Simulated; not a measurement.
**Na2BrCl: energies, forces and stress near the listed structure**

Aim: see how energy, forces, stress and gap of Na2BrCl answer to moves of single atoms, further strains and shifts, other functionals. Nothing is relaxed unless a step says so.

Program: an electronic-structure code. Level of theory: DFT PBEsol, scalar-relativistic, plane waves, PAW. These are calculated values, not measurements.

1 further run of the same task is left out (it didn't finish).

### 1 The system as given

It takes space group R-3m (No. 166, trigonal). Conventional cell: a = 4.072 Å, b = 4.072 Å, c = 19.974 Å, α = 90.00°, β = 90.00°, γ = 120.00°. Na (site symmetry 3m) has 3 Cl at 2.83 Å and 3 Br at 2.93 Å as nearest neighbours. Br (site symmetry -3m) is surrounded by 6 Na at 2.93 Å. Cl (site symmetry -3m) has 6 Na at 2.83 Å as nearest neighbours.

Structure file:

```cif
data_structure
_symmetry_space_group_name_H-M 'P 1'
_symmetry_Int_Tables_number 1
_cell_length_a 7.0610
_cell_length_b 7.0610
_cell_length_c 7.0610
_cell_angle_alpha 33.518
_cell_angle_beta 33.518
_cell_angle_gamma 33.518
_cell_volume 95.61
loop_
_atom_site_label
_atom_site_type_symbol
_atom_site_fract_x
_atom_site_fract_y
_atom_site_fract_z
_atom_site_occupancy
Na1 Na 0.25419 0.25419 0.25419 1
Na2 Na 0.74581 0.74581 0.74581 1
Br1 Br 0.50000 0.50000 0.50000 1
Cl1 Cl 0.00000 0.00000 0.00000 1
```

The structure comes from the Materials Project (structure only).

### 2 A distortion of lower symmetry

Against the listed cell: strain xx, yy, zz, yz, xz, xy = -6.6, -4.3, +3.6, +0.4, +3.6, -0.8 %; atoms moved by 0.03 Å root mean square, at most 0.04 Å.

The input, input.yaml:

```yaml
crystal:
  lattice:
    - [2.1345566621, 1.1331626199, 6.9749603508]
    - [-1.670447281, 1.1649246014, 6.8274300188]
    - [0.2595613734, -2.2269785301, 6.8886408526]
  atoms:
    - { symbol: Na, position: [0.2476871112, 0.2551919326, 0.257041397] }
    - { symbol: Na, position: [0.743845713, 0.7520086798, 0.7408833809] }
    - { symbol: Br, position: [0.5056655875, 0.4935144564, 0.505923501] }
    - { symbol: Cl, position: [0.002802089, -0.0007145682, -0.0038477782] }
basis:
  ecutwfc: 420
kpoints:
  mp_grid: { grid: [9, 9, 9] }
hamiltonian:
  xc: pbesol
scf:
  occupations: { method: gaussian, width: 0.02 }
output:
  forces: true
  stress: true
  eigenvalues: true
```

On the command line:

```console
> dft run input.yaml --threads 1 --pin off --max-ram 1331MiB --backend cpu --events-out ev --progress --plain --runs-dir out
```

What it wrote (excerpt; [...] marks lines left out):

```text
Warning: RAYON_NUM_THREADS=1 ignored (pool sized by the plan → 1); use --threads N
[...]
Pseudopotentials: kind: paw
Pseudopotential: Na, paw, valence charge 9, recommended cutoff 420 eV (normal), Na.paw
Pseudopotential: Br, paw, valence charge 7, recommended cutoff 420 eV (normal), Br.paw
Pseudopotential: Cl, paw, valence charge 7, recommended cutoff 420 eV (normal), Cl.paw
Functional definition: PBEsol
[...]
Crystal: 4 atoms, lattice volume = 88.470 Å³
Basis set: ecut = 420 eV, 1735 PW (Γ), FFT grids on a1−a2, a1−a3, a2, exchange–correlation on 54×54×96 points (8 copies of the dense FFT grid, shifted against one another)
Bands: 20, of which v1, the nominal top of the filled ones, is band 16 counted from 1 (15 counted from 0)
Symmetry: 1 space group operations
Space group: P1 (ITA 1), of the structure as read, at distance tolerance 4.5e-5 Å
k-points: 365 of 729 (time reversal used)
[...]
SCF iter   1: F=—  HF=-6755.619955 eV  |F-HF|=—  |Δ(HF+E_count)|=         —  Δρ=2.88e-3  dr2=7.46e-3  ethr=1.77e-3  ⟨swp⟩=6.5  Hψ=34259  notcnv=0
[...]
SCF iter   7: F=-6755.613997 eV  HF=-6755.613997 eV  |F-HF|=2.79e-9  |Δ(HF+E_count)|=   1.04e-7  Δρ=2.20e-6  dr2=6.69e-9  ethr=3.13e-10  ⟨swp⟩=6.0  Hψ=31524  notcnv=0
[...]
SCF converged after 7 iterations
Free energy (F): -6755.613997 eV
[...]
E sigma→0 (E₀):  -6755.613997 eV
Fermi energy:    4.759467 eV
[...]
--- Forces (eV/Å), atoms counted from 1 ---
  atom   1  Na     0.02744363     0.01575439     0.08498737
  atom   2  Na     0.05800758    -0.04770526    -0.01659555
  atom   3  Br    -0.04961051     0.04019155    -0.13429161
  atom   4  Cl    -0.03584119    -0.00824091     0.06589997
[...]
--- Stress (GPa, compression-positive) ---
        3.580448      -0.442026      -1.398893
       -0.442026       2.773240       0.190262
       -1.398894       0.190262       0.955208
  P = ⅓ Tr σ = 2.4363 GPa (24.363 kbar)
--- Band table (eV; the first three rows and the last of 365) ---
  k-point 0: bands = ["-46.8354", "-46.7383", "-18.9313", "-18.9235", "-18.9181", "-18.8338", "-18.8273", "-18.8226", "-11.0126", "-10.4985", "-0.4220", "1.5007", "1.6387", "1.7987", "2.5641", "2.7428", "6.7761", "9.0025", "11.5870", "12.3540"]
[...]
```

Wall time 1.7 min (1 thread of an x86-64 CPU, shared host); peak memory 0.83 GiB.

Sizes of the forces (eV/Å): Na1 0.09, Na2 0.08, Br3 0.15, Cl4 0.08.

### 3 A change within a subgroup

What differs from the listed cell: strain xx, yy, zz, yz, xz, xy = -0.6, -3.6, -0.6, -1.0, +0.0, +0.0 %; atoms moved by 0.06 Å root mean square, at most 0.08 Å.

The input, input.yaml:

```yaml
crystal:
  lattice:
    - [2.0243783954, 1.0698862922, 6.609781923]
    - [-2.0243783954, 1.0698862922, 6.609781923]
    - [0.0, -2.3309271282, 6.643530507]
  atoms:
    - { symbol: Na, position: [0.2484414589, 0.2484414589, 0.2745099538] }
    - { symbol: Na, position: [0.7515585411, 0.7515585411, 0.7254900462] }
    - { symbol: Br, position: [0.5, 0.5, 0.5] }
    - { symbol: Cl, position: [0.0, 0.0, 0.0] }
basis:
  ecutwfc: 420
kpoints:
  mp_grid: { grid: [9, 9, 9] }
hamiltonian:
  xc: pbesol
scf:
  occupations: { method: gaussian, width: 0.02 }
output:
  forces: true
  stress: true
  eigenvalues: true
  populations: true
```

On the command line:

```console
> dft run input.yaml --threads 1 --pin off --max-ram 1331MiB --backend cpu --events-out ev --progress --plain --runs-dir out
```

What it wrote (excerpt; [...] marks lines left out):

```text
Warning: RAYON_NUM_THREADS=1 ignored (pool sized by the plan → 1); use --threads N
[...]
[... 5 set-up lines as earlier in the session ...]
[...]
Crystal: 4 atoms, lattice volume = 91.157 Å³
Basis set: ecut = 420 eV, 1795 PW (Γ), FFT grids on a1−a3, a2−a3, a1, exchange–correlation on 54×54×96 points (8 copies of the dense FFT grid, shifted against one another)
Bands: 20, of which v1, the nominal top of the filled ones, is band 16 counted from 1 (15 counted from 0)
Symmetry: 4 space group operations
Space group: C2/m (ITA 12), of the structure as read, at distance tolerance 4.5e-5 Å
k-points: 205 of 729
[...]
E sigma→0 (E₀):  -6755.694214 eV
Fermi energy:    4.428362 eV
[...]
--- Forces (eV/Å), atoms counted from 1 ---
  atom   1  Na    -0.00000000     0.10201094    -0.22195328
  atom   2  Na     0.00000000    -0.10201094     0.22195328
  atom   3  Br     0.00000000    -0.00000000     0.00000000
  atom   4  Cl    -0.00000000     0.00000000     0.00000000
[...]
--- Stress (GPa, compression-positive) ---
        1.140834      -0.000000      -0.000000
       -0.000000       1.882472       0.072398
       -0.000000       0.072398       1.078918
  P = ⅓ Tr σ = 1.3674 GPa (13.674 kbar)
--- Band table (eV; the first three rows and the last of 205) ---
  k-point 0: bands = ["-47.0836", "-47.0826", "-19.1972", "-19.1692", "-19.1671", "-19.1666", "-19.1639", "-19.1634", "-11.3314", "-10.5452", "-0.5483", "0.9646", "1.0058", "1.7643", "2.2764", "2.4322", "6.4246", "8.4821", "11.8040", "11.9781"]
[...]
--- Löwdin populations: 4 sites ---
  site symbol       q [e]
     0     Na      8.3400
     1     Na      8.3400
     2     Br      7.5889
     3     Cl      7.6495
  spilling = 0.002549 (of n_electrons = 32.000000)
```

It took 46 s on 1 thread of an x86-64 CPU, shared host; peak memory 0.55 GiB.

By site:

```tsv
atom	Löwdin electrons
Na1	8.34
Na2	8.34
Br3	7.59
Cl4	7.65
```

### 4 A change within a subgroup

What differs from the listed cell: strain xx, yy, zz, yz, xz, xy = -0.7, -0.7, -9.7, +0.0, +0.0, +0.0 %; atoms moved by 0.03 Å root mean square, at most 0.05 Å.

The input, input.yaml:

```yaml
crystal:
  lattice:
    - [2.0216297624, 1.1671884875, 6.0118137305]
    - [-2.0216297624, 1.1671884875, 6.0118137305]
    - [0.0, -2.3343769751, 6.0118137305]
  atoms:
    - { symbol: Na, position: [0.2529281069, 0.2529281069, 0.2529281069] }
    - { symbol: Na, position: [0.7449632346, 0.7449632346, 0.7449632346] }
    - { symbol: Br, position: [0.4995563213, 0.4995563213, 0.4995563213] }
    - { symbol: Cl, position: [0.0025523372, 0.0025523372, 0.0025523372] }
basis:
  ecutwfc: 420
kpoints:
  mp_grid: { grid: [9, 9, 9] }
hamiltonian:
  xc: pbesol
scf:
  occupations: { method: gaussian, width: 0.02 }
output:
  forces: true
  stress: true
  eigenvalues: true
```

On the command line:

```console
> dft run input.yaml --threads 1 --pin off --max-ram 1331MiB --backend cpu --events-out ev --progress --plain --runs-dir out
```

What it wrote (excerpt; [...] marks lines left out):

```text
Warning: RAYON_NUM_THREADS=1 ignored (pool sized by the plan → 1); use --threads N
[...]
[... 5 set-up lines as earlier in the session ...]
[...]
Crystal: 4 atoms, lattice volume = 85.114 Å³
Basis set: ecut = 420 eV, 1671 PW (Γ), FFT grids on a1−a3, a2−a3, a3, exchange–correlation on 60×60×90 points (8 copies of the dense FFT grid, shifted against one another)
Bands: 20, of which v1, the nominal top of the filled ones, is band 16 counted from 1 (15 counted from 0)
Symmetry: 6 space group operations
Space group: R3m (ITA 160), of the structure as read, at distance tolerance 4.4e-5 Å
k-points: 85 of 729 (time reversal used)
[...]
SCF iter   7: F=-6755.587121 eV  HF=-6755.587121 eV  |F-HF|=1.94e-8  |Δ(HF+E_count)|=   7.93e-8  Δρ=4.60e-6  dr2=2.82e-8  ethr=3.13e-10  ⟨swp⟩=6.0  Hψ=7419  notcnv=0
[...]
SCF converged after 7 iterations
Free energy (F): -6755.587121 eV
[...]
E sigma→0 (E₀):  -6755.587121 eV
Fermi energy:    4.980571 eV
[...]
--- Forces (eV/Å), atoms counted from 1 ---
  atom   1  Na     0.00000000    -0.00000000     0.13909948
  atom   2  Na     0.00000000     0.00000000    -0.00680956
  atom   3  Br     0.00000000    -0.00000000     0.05516627
  atom   4  Cl    -0.00000000     0.00000000    -0.18745844
[...]
--- Stress (GPa, compression-positive) ---
        3.124205       0.000000      -0.000000
        0.000000       3.124205      -0.000000
        0.000000      -0.000000       4.813803
  P = ⅓ Tr σ = 3.6874 GPa (36.874 kbar)
--- Band table (eV; the first three rows and the last of 85) ---
  k-point 0: bands = ["-46.4301", "-46.3555", "-18.5489", "-18.5147", "-18.5147", "-18.4648", "-18.4418", "-18.4418", "-10.7246", "-10.0822", "-0.0396", "1.5738", "1.5738", "2.5402", "2.5402", "2.6639", "7.2973", "8.8624", "12.2267", "12.2267"]
[...]
```

It took 24 s on 1 thread of an x86-64 CPU, shared host; peak memory 0.46 GiB.

### 5 A change within the space group

Against the listed cell: strain xx, yy, zz, yz, xz, xy = +1.3, +1.3, -7.7, +0.0, +0.0, +0.0 %; atoms moved by 0.25 Å root mean square, at most 0.35 Å.

The input, input.yaml:

```yaml
crystal:
  lattice:
    - [2.0628796179, 1.1910041026, 6.1467071843]
    - [-2.0628796179, 1.1910041026, 6.1467071843]
    - [0.0, -2.3820082054, 6.1467071843]
  atoms:
    - { symbol: Na, position: [0.2364925811, 0.2364925811, 0.2364925811] }
    - { symbol: Na, position: [0.7635074189, 0.7635074189, 0.7635074189] }
    - { symbol: Br, position: [0.5, 0.5, 0.5] }
    - { symbol: Cl, position: [0.0, 0.0, 0.0] }
basis:
  ecutwfc: 420
kpoints:
  mp_grid: { grid: [9, 9, 9] }
hamiltonian:
  xc: pbesol
scf:
  occupations: { method: gaussian, width: 0.02 }
output:
  forces: true
  stress: true
  eigenvalues: true
  populations: true
  write_density: true
  write_potential: true
  elf: true
  volumetric_format: npy
```

On the command line:

```console
> dft run input.yaml --threads 1 --pin off --max-ram 1331MiB --backend cpu --events-out ev --progress --plain --runs-dir out
```

What it wrote:

```text
Warning: RAYON_NUM_THREADS=1 ignored (pool sized by the plan → 1); use --threads N
basis.fft_grid_basis auto: the FFT boxes are laid along the combinations [[1, -1, 0], [0, 1, 0], [0, -1, 1]] of the cell's own vectors, 4.126, 6.592 and 4.126 Å long. The dense box has 30×45×30 points. Along the cell's own vectors, as sized, it would have 45×45×45, 2.25 times as many. Of the 12 symmetry operations that the crystal satisfies within crystal.symmetry.tolerance (time reversal apart; of a slab, those that keep its plane) the dense box along the cell's own vectors carries 12, and the one as laid loses 8 of those. basis.fft_grid_basis: typed keeps the cell's own vectors: state it where this run's energies or levels are differenced outside the engine with another run's, or held beside a run that keeps those vectors. Those combinations have planes normal to reciprocal vector 3, as the cell's own vectors have. Each planar average written beside output.write_density, output.write_potential has a row for each plane of the box: 30. The volumetric files lie along those combinations, not along the cell's own vectors: a cube or XSF file states them, and fields.json those of NumPy files.
Engine: dft, x86_64-unknown-linux-gnu
[... 5 set-up lines as earlier in the session ...]
  exchange = pbesol_x
  correlation = pbesol_c
Crystal: 4 atoms, lattice volume = 90.611 Å³
Basis set: ecut = 420 eV, 1749 PW (Γ), FFT grids on a1−a2, a2, −a2+a3, exchange–correlation on 60×90×60 points (8 copies of the dense FFT grid, shifted against one another)
Bands: 20, of which v1, the nominal top of the filled ones, is band 16 counted from 1 (15 counted from 0)
Symmetry: 12 space group operations
Space group: R-3m (ITA 166), of the structure as read, at distance tolerance 4.5e-5 Å
k-points: 85 of 729
Non-local potential: Na, projectors of the file, l = 0: 3, l = 1: 2, l = 2: 1
Non-local potential: Br, projectors of the file, l = 0: 2, l = 1: 2, l = 2: 2
Non-local potential: Cl, projectors of the file, l = 0: 2, l = 1: 2, l = 2: 2
PAW form: soft (Blöchl's): semilocal exchange-correlation on the pseudo side does not see the compensation charge
PAW frozen core: Na, regenerated for the run's functional, and the local potential with it (the file was generated under x = pbe(κ = 0.804, μ = 0.2195149727645171), c = pbe(β = 0.06672455060314922))
PAW frozen core: Br, regenerated for the run's functional, and the local potential with it (the file was generated under x = pbe(κ = 0.804, μ = 0.2195149727645171), c = pbe(β = 0.06672455060314922))
PAW frozen core: Cl, regenerated for the run's functional, and the local potential with it (the file was generated under x = pbe(κ = 0.804, μ = 0.2195149727645171), c = pbe(β = 0.06672455060314922))
PAW one-centre angular grid: Na, 110 points (default); XC on 64 Gauss nodes
PAW one-centre angular grid: Br, 110 points (default); XC on 64 Gauss nodes
PAW one-centre angular grid: Cl, 110 points (default); XC on 64 Gauss nodes
Initial density: superposition of atomic densities (neutral atoms: chi_scale 0, normalization atom), corrected by the library's trained network
Initial wavefunctions: pseudopotential atomic-orbital guess
Functional: x = pbesol(κ = 0.804, μ = 0.12345679012345678), c = pbesol(β = 0.046)
SCF iter   1: F=—  HF=-6755.266825 eV  |F-HF|=—  |Δ(HF+E_count)|=         —  Δρ=2.69e-3  dr2=6.26e-3  ethr=1.77e-3  ⟨swp⟩=6.9  Hψ=8165  notcnv=0
preconditioner: auto → Resta (q_TF=auto, 2.294 Å⁻¹)  ε∞=2.7  [insulator: Δε(μ)=4.246 eV  Ē_g=11.814 eV  σ=0.020 eV  W_gap=1.00  n_scr=22 (ndim 8)  ℏωp=15.6 eV  f_vac=0.017  D(μ)=0.00/eV (n_scr^D=0)  ε∞_Penn≈2.7]
SCF iter   2: F=—  HF=-6755.261918 eV  |F-HF|=—  |Δ(HF+E_count)|=   4.91e-3  Δρ=1.64e-3  dr2=3.87e-3  ethr=1.96e-5  ⟨swp⟩=3.0  Hψ=4180  notcnv=0
SCF iter   3: F=—  HF=-6755.261210 eV  |F-HF|=—  |Δ(HF+E_count)|=   7.09e-4  Δρ=8.28e-4  dr2=6.20e-4  ethr=1.21e-5  ⟨swp⟩=2.0  Hψ=2722  notcnv=0
SCF iter   4: F=—  HF=-6755.261008 eV  |F-HF|=—  |Δ(HF+E_count)|=   2.01e-4  Δρ=1.94e-4  dr2=2.41e-5  ethr=1.94e-6  ⟨swp⟩=2.0  Hψ=2307  notcnv=0
SCF iter   5: F=—  HF=-6755.260998 eV  |F-HF|=—  |Δ(HF+E_count)|=   1.01e-5  Δρ=5.22e-5  dr2=4.12e-6  ethr=7.55e-8  ⟨swp⟩=2.0  Hψ=2332  notcnv=0
SCF iter   6: F=—  HF=-6755.260998 eV  |F-HF|=—  |Δ(HF+E_count)|=   1.94e-7  Δρ=1.33e-5  dr2=2.93e-7  ethr=1.29e-8  ⟨swp⟩=2.1  Hψ=2376  notcnv=0
SCF iter   7: F=-6755.260999 eV  HF=-6755.260999 eV  |F-HF|=5.52e-9  |Δ(HF+E_count)|=   9.08e-8  Δρ=2.86e-6  dr2=1.19e-8  ethr=3.13e-10  ⟨swp⟩=10.1  Hψ=12497  notcnv=0
SCF 1 converged in 7 iterations: F = -6755.260999 eV  dr2 = 1.19e-8
  Residual-converged pass: ⟨swp⟩=1.0  Hψ=2040  notcnv=0  max |occ|·‖R‖ = 7.0e-9 eV (tolerance 1.0e-8 eV)  dr2=1.19e-8  dr2_onsite=2.77e-10  max |Δocc| = 0.0e0
SCF converged after 7 iterations
Free energy (F): -6755.260999 eV
Harris-Foulkes:  -6755.260999 eV  (|F-HF|=5.52e-9)
Internal energy: -6755.260999 eV  (E = F + TS)
E sigma→0 (E₀):  -6755.260999 eV
Fermi energy:    4.311038 eV
--- Per-component energies (eV) ---
  E_band       = -452.176984
  E_kinetic    = 539.803430
  E_local      = -3056.661473  (includes V_loc(G=0)·N_el)
  E_nonlocal   = 332.021464
  E_hartree    = 1073.519938
  E_xc         = -446.794680
  E_vxc        = -327.725014  (∫ρ·V_xc dr)
  E_paw        = -3351.423717  (= ΣΔE_a)
  E_vpaw       = -86.653329  (= ΣTr[D̂ρ^β])
  E_aug_tail   = 0.000012  (compensation charges beyond the density's cutoff)
  E_ewald      = -1846.006064
  E_core_change = 0.280090  (= ΣΔE_core)
  E_smearing   = -0.000000  (= −TS)
  E_closure    = 0.000000  (closes the sum)
  Σ components = -6755.260999   (vs F -6755.260999, Δ=0.00e0)
--- Forces (eV/Å), atoms counted from 1 ---
  atom   1  Na     0.00000000    -0.00000000     1.24192210
  atom   2  Na    -0.00000000     0.00000000    -1.24192210
  atom   3  Br    -0.00000000     0.00000000    -0.00000000
  atom   4  Cl     0.00000000     0.00000000     0.00000000
  max |Σ_I F_I| component: 2.22e-16 eV/Å
--- Stress (GPa, compression-positive) ---
        3.155618       0.000000       0.000000
        0.000000       3.155618       0.000000
        0.000000       0.000000       2.376829
  P = ⅓ Tr σ = 2.8960 GPa (28.960 kbar)
--- Band table (eV; the first three rows and the last of 85) ---
  k-point 0: bands = ["-47.1755", "-47.1726", "-19.3028", "-19.2668", "-19.2668", "-19.2588", "-19.2588", "-19.2534", "-11.4884", "-10.1708", "-0.3908", "0.9839", "0.9839", "2.0574", "2.0574", "2.1596", "6.4624", "8.3199", "10.9455", "10.9455"]
  k-point 1: bands = ["-47.1754", "-47.1726", "-19.3019", "-19.2698", "-19.2680", "-19.2604", "-19.2585", "-19.2534", "-11.4585", "-10.1606", "-0.3061", "0.7450", "0.9442", "1.8481", "2.0162", "2.0952", "6.8915", "8.6289", "10.6082", "11.2155"]
  k-point 2: bands = ["-47.1750", "-47.1727", "-19.2999", "-19.2767", "-19.2705", "-19.2637", "-19.2582", "-19.2542", "-11.3823", "-10.1335", "-0.0711", "0.2134", "0.8469", "1.4151", "1.9120", "1.9164", "7.8347", "9.2644", "10.2848", "11.0365"]
  k-point 84: bands = ["-47.1753", "-47.1727", "-19.2974", "-19.2708", "-19.2678", "-19.2601", "-19.2586", "-19.2575", "-11.4271", "-10.2080", "0.3108", "0.5659", "0.9689", "1.3048", "1.9138", "1.9754", "7.9238", "8.8295", "10.5462", "11.3284"]
--- Löwdin populations: 4 sites ---
  site symbol       q [e]
     0     Na      8.3409
     1     Na      8.3409
     2     Br      7.5690
     3     Cl      7.6644
  spilling = 0.002650 (of n_electrons = 32.000000)
```

It took 22 s on 1 thread of an x86-64 CPU, shared host; peak memory 0.43 GiB.

By site:

```tsv
atom	Löwdin electrons
Na1	8.34
Na2	8.34
Br3	7.57
Cl4	7.66
```

The maps below are laid out on this run's own conventional cell (a, b, c = 4.126, 4.126, 18.440 Å).

Density in a lattice plane of the grid's cell (edges 4.13 and 18.44 Å, at 0.000 of the third edge), which holds Na and Br and Cl.

Ten even steps from ' ' (-0.27 e/Å³) to '@' (14.87 e/Å³):
```
            
            
            
..          
@@          
            
            
            
            
            
            
            
            
            
@@          
..          
            
            
            
  ..      ..
```
Columns run along the first of these edges and rows up along the second, over one cell in 6 and 20 even steps from the bottom left corner. Atoms in the plane (fractional): Na at (1.00, 0.24), Na at (1.00, 0.76), Br at (1.00, 0.50), Cl at (0.00, 0.00).

ELF in the same plane.

Ten even steps from ' ' (0.01) to '@' (0.88):
```
@@%%::  ::%%
            
  ..##%%##..
**  ++%%++  
==++      ++
    ++##++  
    **%%**  
..          
@@@@::  ::@@
  %%##  ##%%
@@@@::  ::@@
..          
    **%%**  
    ++##++  
==++      ++
**  ++%%++  
  ..##%%##..
            
@@%%::  ::%%
..@@##  ##@@
```
Columns run along the first of these edges and rows up along the second, over one cell in 6 and 20 even steps from the bottom left corner. Atoms in the plane (fractional): Na at (1.00, 0.24), Na at (1.00, 0.76), Br at (1.00, 0.50), Cl at (0.00, 0.00).

Both are smooth fields of the valence electrons: close to the nuclei they are not physical.

The highest ELF values outside the cores: 0.89 in the shell around Br, 0.9 Å from Br; 0.87 in the shell around Cl, 0.8 Å from Cl.

[end of part 1 of 2]
